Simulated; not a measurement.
Set up this calculation, as the native input.

```yaml
Task: relaxation of cell and atoms
Functional: r2SCAN
Potentials_or_basis: built-in PAW
Cutoff: "500 eV (not typed: the program's choice for these potentials)"
k_mesh: 8 × 8 × 8
Occupations: fermi-dirac, width 0.05 eV
Spin: no spin polarisation
Target_pressure: 10 GPa
Target_pressure_GPa: 10
```

The system is Na3Cl2.

```xyz
5
Lattice="1.7600 -10.1703 0.0000 1.7600 10.1703 0.0000 0.0000 0.0000 3.5276" Properties=species:S:1:pos:R:3 pbc="T T T"
Cl    1.7600    8.4088    1.7638
Cl    1.7600   -8.4088    1.7638
Na    1.7600   -3.4373    0.0000
Na    1.7600    3.4373    0.0000
Na    1.7600    0.0000    0.0000
```

The cell comes from a database or a generator and needn't be the stable form of this composition.

The input as run:

input.yaml

```yaml
crystal:
  lattice:
    - [1.759951, -10.170256, 0.0]
    - [1.759951, 10.170256, 0.0]
    - [0.0, 0.0, 3.527636]
  atoms:
    - { symbol: Cl, position: [0.086598, 0.913402, 0.5] }
    - { symbol: Cl, position: [0.913402, 0.086598, 0.5] }
    - { symbol: Na, position: [0.668989, 0.331011, 0.0] }
    - { symbol: Na, position: [0.331011, 0.668989, 0.0] }
    - { symbol: Na, position: [0.5, 0.5, 0.0] }
hamiltonian:
  xc: r2scan
  pseudopotentials: { kind: paw }
kpoints:
  mp_grid: { grid: [8, 8, 8] }
scf:
  occupations: { method: fermi_dirac, width: 0.05 }
output:
  forces: true
  stress: true
  eigenvalues: true
relax:
  f_tol: 0.01
  max_steps: 40
  cell: { stress_tol: 0.05, p_target: 10.0 }
```

Potentials or basis: built-in PAW.

Command:

```bash
$ dft run input.yaml --threads 2 --pin off --max-ram 5632MiB --backend cpu --events-out ev --progress --plain --runs-dir out
```

It gave:

```
Relaxed volume                                         : 18.59 Å³/atom
Relaxed cell                                           : a = 9.267 Å, b = 9.267 Å, c = 3.177 Å, α = 90.00°, β = 90.00°, γ = 160.08°
Space group after relaxing (to 0.05 Å)                 : Cmmm (No. 65)
Energy change on relaxing (the enthalpy is what falls) : +141.9 meV/atom
Ionic steps                                            : 7
Pressure after relaxing                                : 10.0 GPa
Band gap on the k mesh                                 : none (metal or under the smearing width)
```

Caveat: the volume moved by over 15 %; the plane-wave basis is chosen anew once the cell has moved, so the energies of steps on either side of that aren't comparable; an odd number of electrons without spin polarisation forces a metal; a magnetic or distorted state may lie lower; the PAW data sets come from PBE, with cores solved anew for the run's functional, which leaves a small shift of forces and pressure.

It took 3.7 min on 2 threads of Arm Neoverse V1, with other jobs on the host, peak memory 0.83 GiB.
